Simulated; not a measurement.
# K3ScBr6: energy landscapes, part 4 of 4

This session takes K3ScBr6 and sets out to relax the cell, compute the harmonic modes and push the atoms along a low mode and relax.

DFT PBEsol, scalar-relativistic, plane waves, PAW. The steps go on from the part before.

## 8. Relaxation of the disturbed structure

input.yaml

```yaml
crystal:
  lattice:
    - [0.0, 5.647161457, 5.647161457]
    - [5.647161457, 0.0, 5.647161457]
    - [5.647161457, 5.647161457, 0.0]
  atoms:
    - { symbol: K, position: [0.7576677939, 0.7576677939, 0.7576677939] }
    - { symbol: K, position: [0.2576677939, 0.2576677939, 0.2576677939] }
    - { symbol: K, position: [0.4999936984, 0.4999936984, 0.4999936984] }
    - { symbol: Sc, position: [-0.0005406125, -0.0005406125, -0.0005406125] }
    - { symbol: Br, position: [0.7661468368, 0.2307695283, 0.2307695283] }
    - { symbol: Br, position: [0.2307695283, 0.2307695283, 0.7661468368] }
    - { symbol: Br, position: [0.228715326, 0.7682010391, 0.7682010391] }
    - { symbol: Br, position: [0.2307695283, 0.7661468368, 0.2307695283] }
    - { symbol: Br, position: [0.7682010391, 0.228715326, 0.7682010391] }
    - { symbol: Br, position: [0.7682010391, 0.7682010391, 0.228715326] }
basis:
  ecutwfc: 420
kpoints:
  mp_grid: { grid: [4, 4, 4] }
hamiltonian:
  xc: pbesol
scf:
  occupations: { method: gaussian, width: 0.05 }
output:
  forces: true
  stress: true
  eigenvalues: true
  write_density: true
  write_potential: true
  elf: true
  volumetric_format: npy
relax:
  adjacent_minimum: "off"
  f_tol: 0.008
  max_steps: 80
  cell: { stress_tol: 0.08 }
```

On the command line:

```sh
$ dft run input.yaml --threads 2 --pin off --max-ram 5120MiB --backend cpu --events-out ev --progress --plain --runs-dir out
```

What it wrote:

```text
Warning: RAYON_NUM_THREADS=2 ignored (pool sized by the plan → 2); use --threads N
Engine: dft, aarch64-unknown-linux-gnu
Pseudopotentials: kind: paw
Pseudopotential: K, paw, valence charge 9, recommended cutoff 420 eV (normal), K.paw
Pseudopotential: Sc, paw, valence charge 11, recommended cutoff 420 eV (normal), Sc.paw
Pseudopotential: Br, paw, valence charge 7, recommended cutoff 420 eV (normal), Br.paw
Functional definition: PBEsol
  exchange = pbesol_x
  correlation = pbesol_c
Crystal: 10 atoms, lattice volume = 360.181 Å³
Basis set: ecut = 420 eV, 7119 PW (Γ), exchange–correlation on 108×108×108 points (8 copies of the dense FFT grid, shifted against one another)
Bands: 50, of which v1, the nominal top of the filled ones, is band 40 counted from 1 (39 counted from 0)
Symmetry: 6 space group operations
Space group: R3m (ITA 160), of the structure as read, at distance tolerance 7.1e-5 Å
k-points: 13 of 64 (time reversal used)
Non-local potential: K, projectors of the file, l = 0: 3, l = 1: 2, l = 2: 2
Non-local potential: Sc, projectors of the file, l = 0: 3, l = 1: 2, l = 2: 3, l = 3: 1
Non-local potential: Br, projectors of the file, l = 0: 2, l = 1: 2, l = 2: 2
PAW form: soft (Blöchl's): semilocal exchange-correlation on the pseudo side does not see the compensation charge
PAW frozen core: K, regenerated for the run's functional, and the local potential with it (the file was generated under x = pbe(κ = 0.804, μ = 0.2195149727645171), c = pbe(β = 0.06672455060314922))
PAW frozen core: Sc, regenerated for the run's functional, and the local potential with it (the file was generated under x = pbe(κ = 0.804, μ = 0.2195149727645171), c = pbe(β = 0.06672455060314922))
PAW frozen core: Br, regenerated for the run's functional, and the local potential with it (the file was generated under x = pbe(κ = 0.804, μ = 0.2195149727645171), c = pbe(β = 0.06672455060314922))
PAW one-centre angular grid: K, 110 points (default); XC on 64 Gauss nodes
PAW one-centre angular grid: Sc, 590 points (default); XC on 64 Gauss nodes
PAW one-centre angular grid: Br, 110 points (default); XC on 64 Gauss nodes
Initial density: superposition of atomic densities (neutral atoms: chi_scale 0, normalization atom), corrected by the library's trained network
Initial wavefunctions: pseudopotential atomic-orbital guess
Functional: x = pbesol(κ = 0.804, μ = 0.12345679012345678), c = pbesol(β = 0.046)
SCF iter   1: F=—  HF=-23095.188443 eV  |F-HF|=—  |Δ(HF+E_count)|=         —  Δρ=1.85e-3  dr2=1.29e-2  ethr=1.77e-3  ⟨swp⟩=12.2  Hψ=3513  notcnv=0  defer=6
preconditioner: auto → Resta (q_TF=auto, 2.123 Å⁻¹)  ε∞=2.9  [insulator: Δε(μ)=3.234 eV  Ē_g=11.417 eV  σ=0.050 eV  W_gap=1.00  n_scr=58 (ndim 8)  ℏωp=15.9 eV  f_vac=0.090  D(μ)=0.00/eV (n_scr^D=0)  ε∞_Penn≈2.9]
SCF iter   2: F=—  HF=-23095.186843 eV  |F-HF|=—  |Δ(HF+E_count)|=   1.60e-3  Δρ=9.38e-4  dr2=2.98e-3  ethr=1.61e-5  ⟨swp⟩=2.0  Hψ=1028  notcnv=0  defer=14
SCF iter   3: F=—  HF=-23095.186819 eV  |F-HF|=—  |Δ(HF+E_count)|=   2.33e-5  Δρ=1.74e-4  dr2=9.59e-5  ethr=3.72e-6  ⟨swp⟩=2.0  Hψ=1114  notcnv=0  defer=14
SCF iter   4: F=—  HF=-23095.186780 eV  |F-HF|=—  |Δ(HF+E_count)|=   3.93e-5  Δρ=5.91e-5  dr2=2.61e-5  ethr=1.20e-7  ⟨swp⟩=2.0  Hψ=1055  notcnv=0  defer=14
SCF iter   5: F=—  HF=-23095.186785 eV  |F-HF|=—  |Δ(HF+E_count)|=   5.08e-6  Δρ=2.56e-5  dr2=5.31e-6  ethr=3.27e-8  ⟨swp⟩=2.1  Hψ=1055  notcnv=0  defer=14
SCF iter   6: F=—  HF=-23095.186786 eV  |F-HF|=—  |Δ(HF+E_count)|=   4.76e-7  Δρ=6.92e-6  dr2=2.27e-7  ethr=6.63e-9  ⟨swp⟩=2.2  Hψ=829  notcnv=0  defer=14
SCF iter   7: F=-23095.186786 eV  HF=-23095.186786 eV  |F-HF|=5.48e-9  |Δ(HF+E_count)|=   3.03e-7  Δρ=1.36e-6  dr2=1.29e-8  ethr=1.25e-10  ⟨swp⟩=18.2  Hψ=5010  notcnv=0
SCF 1 converged in 7 iterations: F = -23095.186786 eV  dr2 = 1.29e-8
relax step   1: F+E_penalty+E_count = -23095.18678598 eV  Δ(F+E_penalty+E_count) = +0.000e0 eV  max|allowed force component| = 2.553e-2 eV/Å  Δτ_max = 0.0000 Å  P = +0.013 GPa  Ω = 360.181 Å³  (7 SCF iters, dr2 threshold 1.00e-7 eV, accepted)
[... from here on, the SCF cycles and remarks between the steps are left out ...]
relax step   2: F+E_penalty+E_count = -23095.18806075 eV  Δ(F+E_penalty+E_count) = -1.275e-3 eV  max|allowed force component| = 2.689e-2 eV/Å  Δτ_max = 0.0123 Å  P = +0.005 GPa  Ω = 360.394 Å³  energy of the carried Pulay correction = -1.229e-5 eV  (6 SCF iters, dr2 threshold 4.07e-8 eV, accepted)
relax step   3: F+E_penalty+E_count = -23095.18950984 eV  Δ(F+E_penalty+E_count) = -1.449e-3 eV  max|allowed force component| = 2.851e-2 eV/Å  Δτ_max = 0.0123 Å  P = +0.002 GPa  Ω = 360.532 Å³  energy of the carried Pulay correction = -2.023e-5 eV  (7 SCF iters, dr2 threshold 4.52e-8 eV, accepted)
relax step   4: F+E_penalty+E_count = -23095.22364068 eV  Δ(F+E_penalty+E_count) = -3.413e-2 eV  max|allowed force component| = 4.990e-2 eV/Å  Δτ_max = 0.1962 Å  P = +0.006 GPa  Ω = 362.642 Å³  energy of the carried Pulay correction = -1.413e-4 eV  (8 SCF iters, dr2 threshold 5.08e-8 eV, accepted)
relax step   5: F+E_penalty+E_count = -23095.22925870 eV  Δ(F+E_penalty+E_count) = -5.618e-3 eV  max|allowed force component| = 5.062e-2 eV/Å  Δτ_max = 0.0286 Å  P = -0.010 GPa  Ω = 362.938 Å³  energy of the carried Pulay correction = -1.583e-4 eV  (6 SCF iters, dr2 threshold 1.56e-7 eV, accepted)
relax step   6: F+E_penalty+E_count = -23095.24744803 eV  Δ(F+E_penalty+E_count) = -1.819e-2 eV  max|allowed force component| = 9.600e-2 eV/Å  Δτ_max = 0.1250 Å  P = -0.023 GPa  Ω = 364.693 Å³  energy of the carried Pulay correction = -2.584e-4 eV  (7 SCF iters, dr2 threshold 1.60e-7 eV, accepted)
relax step   7: F+E_penalty+E_count = -23095.27922294 eV  Δ(F+E_penalty+E_count) = -3.177e-2 eV  max|allowed force component| = 4.826e-2 eV/Å  Δτ_max = 0.2000 Å  P = +0.043 GPa  Ω = 371.319 Å³  energy of the carried Pulay correction = -6.320e-4 eV  (7 SCF iters, dr2 threshold 5.76e-7 eV, accepted)
relax step   8: F+E_penalty+E_count = -23095.28045308 eV  Δ(F+E_penalty+E_count) = -1.230e-3 eV  max|allowed force component| = 4.859e-2 eV/Å  Δτ_max = 0.0421 Å  P = -0.013 GPa  Ω = 369.268 Å³  energy of the carried Pulay correction = -5.171e-4 eV  (7 SCF iters, dr2 threshold 1.46e-7 eV, accepted)
relax step   9: F+E_penalty+E_count = -23095.28226616 eV  Δ(F+E_penalty+E_count) = -1.813e-3 eV  max|allowed force component| = 3.710e-3 eV/Å  Δτ_max = 0.0191 Å  P = -0.003 GPa  Ω = 370.667 Å³  energy of the carried Pulay correction = -5.955e-4 eV  (5 SCF iters, dr2 threshold 1.48e-7 eV, accepted)
relax step  10: F+E_penalty+E_count = -23095.28232455 eV  Δ(F+E_penalty+E_count) = -5.840e-5 eV  max|allowed force component| = 1.704e-3 eV/Å  Δτ_max = 0.0109 Å  P = -0.001 GPa  Ω = 370.393 Å³  energy of the carried Pulay correction = -5.802e-4 eV  (8 SCF iters, accepted)
relax step  11: F+E_penalty+E_count = -23095.28283385 eV  Δ(F+E_penalty+E_count) = -5.093e-4 eV  max|allowed force component| = 1.755e-3 eV/Å  Δτ_max = 0.0000 Å  P = -0.001 GPa  Ω = 370.393 Å³  stress off target by 7.58e-3 GPa  SCF on the basis re-selected at this cell (its energy is not comparable with the rows above)  (4 SCF iters)
basis re-selected at this cell: Δ(F+E_penalty+E_count) = -5.093e-4 eV, ΔP = -0.000 GPa vs the last step (what re-selecting the basis moved, of the pressure what is left beyond the Pulay correction that the steps carried, after the strain that the cell walked since its last selection, with what the two solves' SCF thresholds leave and, on support functions, any second-order correction that the steps lacked; it is no measure of the basis error at this ecutwfc). The dense FFT grid was sized anew with the basis: this SCF ran on 60×60×60 points, the steps before it on 54×54×54, so part of this shift can come from that change (see relax.cell in the input reference). This SCF's stress stands 7.58e-3 GPa from its target on what of the cell is left free (relax.cell.stress_tol is 8.00e-2 GPa) and its largest allowed force component is 1.75e-3 eV/Å (relax.f_tol is 8.00e-3 eV/Å): within both
SCF converged after 4 iterations
Free energy (F): -23095.282834 eV
Harris-Foulkes:  -23095.282834 eV  (|F-HF|=8.73e-11)
Internal energy: -23095.282834 eV  (E = F + TS)
E sigma→0 (E₀):  -23095.282834 eV
Fermi energy:    2.887622 eV
--- Per-component energies (eV) ---
  E_band       = -746.573700
  E_kinetic    = 1825.618441
  E_local      = -5004.743685  (includes V_loc(G=0)·N_el)
  E_nonlocal   = 544.809496
  E_hartree    = 1702.993130
  E_xc         = -2076.357872
  E_vxc        = -1246.680355  (∫ρ·V_xc dr)
  E_paw        = -16432.809073  (= ΣΔE_a)
  E_vpaw       = -271.563938  (= ΣTr[D̂ρ^β])
  E_aug_tail   = -0.000000  (compensation charges beyond the density's cutoff)
  E_ewald      = -3655.799573
  E_core_change = 1.006302  (= ΣΔE_core)
  E_smearing   = -0.000000  (= −TS)
  E_closure    = -0.000000  (closes the sum)
  Σ components = -23095.282834   (vs F -23095.282834, Δ=0.00e0)
--- Forces (eV/Å), atoms counted from 1 ---
  atom   1  K      0.00102745     0.00102745     0.00102745
  atom   2  K      0.00164985     0.00164985     0.00164985
  atom   3  K     -0.00095880    -0.00095880    -0.00095880
  atom   4  Sc    -0.00094232    -0.00094232    -0.00094232
  atom   5  Br     0.00060974    -0.00175434    -0.00175434
  atom   6  Br    -0.00175434    -0.00175434     0.00060974
  atom   7  Br     0.00102391     0.00055039     0.00055039
  atom   8  Br    -0.00175434     0.00060974    -0.00175434
  atom   9  Br     0.00055039     0.00102391     0.00055039
  atom  10  Br     0.00055039     0.00055039     0.00102391
  max |Σ_I F_I| component: 1.92e-6 eV/Å
--- Stress (GPa, compression-positive) ---
       -0.000989      -0.003295      -0.003295
       -0.003295      -0.000989      -0.003295
       -0.003295      -0.003295      -0.000989
  P = ⅓ Tr σ = -0.0010 GPa (-0.010 kbar)
--- Band table (eV; the first three rows and the last of 13) ---
  k-point 0: bands = ["-47.1981", "-27.5322", "-27.3750", "-26.6780", "-25.9053", "-25.9053", "-25.9005", "-12.0462", "-11.8197", "-11.7293", "-11.7293", "-11.6067", "-11.6067", "-11.0552", "-11.0552", "-11.0252", "-10.9013", "-10.8877", "-10.8877", "-10.2111", "-10.2111", "-10.1903", "-1.8424", "-0.8084", "-0.7691", "-0.7074", "-0.7074", "-0.6709", "-0.6709", "-0.4236", "-0.4236", "0.4995", "0.4995", "0.7257", "0.8124", "0.9739", "0.9739", "1.2146", "1.2146", "1.2755", "4.4998", "4.5380", "4.5380", "5.2833", "6.0806", "6.0806", "6.6242", "7.7178", "7.7223", "7.7223"]
[... 3 lines left out ...]
--- Relaxed structure (10 steps of the walk, 10 accepted, 1 SCFs on fresh bases) ---
  F+E_penalty+E_count = -23095.28283385 eV   max|allowed force component| = 1.755e-3 eV/Å   (the final SCF, on the basis selected at the relaxed cell)
  cell:  # Å, volume = 370.3932 Å³
    - [0.26592005717112527, 5.836050096672614, 5.836050096672614]
    - [5.836050096672614, 0.26592005717112527, 5.836050096672614]
    - [5.836050096672614, 5.836050096672614, 0.26592005717112527]
  atoms:
    - { symbol: K, position: [0.787553327034724, 0.787553327034724, 0.7875533270347244] }
    - { symbol: K, position: [0.2845764316751649, 0.2845764316751649, 0.2845764316751648] }
    - { symbol: K, position: [0.4949168067091073, 0.4949168067091073, 0.4949168067091071] }
    - { symbol: Sc, position: [-0.006889339790959707, -0.006889339790959704, -0.006889339790959704] }
    - { symbol: Br, position: [0.7491970499923163, 0.22336273262713846, 0.22336273262713846] }
    - { symbol: Br, position: [0.22336273262713843, 0.22336273262713843, 0.7491970499923163] }
    - { symbol: Br, position: [0.22521712857810106, 0.7631475509236344, 0.7631475509236344] }
    - { symbol: Br, position: [0.22336273262713846, 0.7491970499923163, 0.22336273262713846] }
    - { symbol: Br, position: [0.7631475509236344, 0.22521712857810106, 0.7631475509236344] }
    - { symbol: Br, position: [0.7631475509236344, 0.7631475509236344, 0.22521712857810106] }
```

Wall time 2.3 min (2 threads of Arm Neoverse V2, shared host); peak memory 0.69 GiB.

Step by step:

| step | energy from step 1 (eV/cell) | largest force component (eV/Å) | pressure (GPa) | volume (Å³) |
| --- | --- | --- | --- | --- |
| 1 | 0.0000 | 0.0255 | 0.01 | 360.18 |
| 2 | -0.0013 | 0.0269 | 0.00 | 360.39 |
| 3 | -0.0027 | 0.0285 | 0.00 | 360.53 |
| 4 | -0.0369 | 0.0499 | 0.01 | 362.64 |
| 5 | -0.0425 | 0.0506 | -0.01 | 362.94 |
| 6 | -0.0607 | 0.0960 | -0.02 | 364.69 |
| 7 | -0.0924 | 0.0483 | 0.04 | 371.32 |
| 8 | -0.0937 | 0.0486 | -0.01 | 369.27 |
| 9 | -0.0955 | 0.0037 | 0.00 | 370.67 |
| 10 | -0.0955 | 0.0017 | 0.00 | 370.39 |
| 11 | -0.0960 | 0.0018 | 0.00 | 370.39 |

Step 1 is the start. Step 11 repeats the geometry before it on a plane-wave basis chosen anew for that cell, so its energy need not be comparable with the rows above.

Lengths and angles in the start's conventional setting:

|  | before | after | change |
| --- | --- | --- | --- |
| a (Å) | 7.986 | 7.877 | -1.4 % |
| b (Å) | 7.986 | 7.877 | -1.4 % |
| c (Å) | 19.562 | 20.677 | +5.7 % |
| volume (Å³/atom) | 36.02 | 37.04 | +2.8 % |
| shortest distance (Å) | 2.612 | 2.623 | +0.4 % |
| space group (0.01 Å) | R3m | R3m | same |

The run keeps the 6 symmetry operations of the start, so it could not have lowered the symmetry.

Axes a, b and c in the maps are those of this run's conventional cell (a, b, c = 7.877, 7.877, 20.677 Å).

Density in a lattice plane of the grid's cell (edges 7.88 and 20.68 Å, at 0.017 of the third edge), which holds K and Sc and Br.

Ten even steps from '0' (0.00 e/Å³) to '9' (7.16 e/Å³):
```
0000000000
0000000000
0000000000
0000000000
2000101000
5100000000
0000000000
0000000000
0000000000
5200000001
0000000000
0000000000
0000000000
0000010000
1000011000
5100000000
0000000000
0000000000
0000000000
9200000000
```
Columns run along the first of these edges and rows up along the second, over one cell in 10 and 20 even steps from the bottom left corner. Atoms in the plane (fractional): K at (0.00, 0.21), K at (0.00, 0.72), K at (0.00, 0.51), Sc at (0.00, 0.01), Br at (0.51, 0.27).

ELF in the same plane.

Values, 12 rows by 6 columns:
```
0.04 0.76 0.82 0.02 0.79 0.80
0.00 0.03 0.02 0.32 0.03 0.03
0.87 0.14 0.75 0.05 0.81 0.05
0.67 0.03 0.06 0.24 0.05 0.03
0.01 0.36 0.74 0.02 0.70 0.48
0.63 0.23 0.04 0.00 0.03 0.10
0.01 0.67 0.83 0.04 0.81 0.73
0.00 0.05 0.06 0.67 0.08 0.06
0.86 0.11 0.74 0.20 0.80 0.04
0.73 0.02 0.02 0.07 0.02 0.02
0.06 0.63 0.76 0.01 0.72 0.70
0.21 0.07 0.10 0.00 0.08 0.10
```
Columns run along the first of these edges and rows up along the second, over one cell in 6 and 12 even steps from the bottom left corner. Atoms in the plane (fractional): K at (0.00, 0.21), K at (0.00, 0.72), K at (0.00, 0.51), Sc at (0.00, 0.01), Br at (0.51, 0.27).

Both are smooth fields of the valence electrons: close to the nuclei they are not physical.

Outside the cores ELF peaks at 0.90 in the shell around Br, 0.9 Å from Br.

## 9. Summary of results

What follows sums up all 4 parts. 

```
                                                                                    quantity                                                                         value
                                                                 relaxed cell (conventional)  a = 11.294 Å, b = 11.294 Å, c = 11.294 Å, α = 90.00°, β = 90.00°, γ = 90.00°
                                                                        space group (0.01 Å)                                                               Fm-3m (No. 225)
                                                                                      volume                                                                 36.02 Å³/atom
                     formation energy (elements from runs with the same settings, not shown)                                                                 -1.69 eV/atom
                                                                                       modes                                                       30 from 46i to 250 cm⁻¹
                          end of the relaxation, from the reference (kick along a soft mode)                                                                -10.4 meV/atom
                                                  final space group (kick along a soft mode)                                       R3m (tolerance 0.01 Å; reference Fm-3m)
                                                      volume change (kick along a soft mode)                                                                       +2.84 %
step 5, run with ecutwfc 250 eV, dr2_threshold 1.0e-11, spin_polarized true (against step 4)                                                               +183.8 meV/atom
```

The relaxed volume is 2.7 % smaller than at the start. 9 modes are unstable at this geometry, the strongest at 46i cm⁻¹. Kick along a soft mode: it ends 10.4 meV/atom below the reference in R3m: the more symmetric structure was not the lowest nearby.
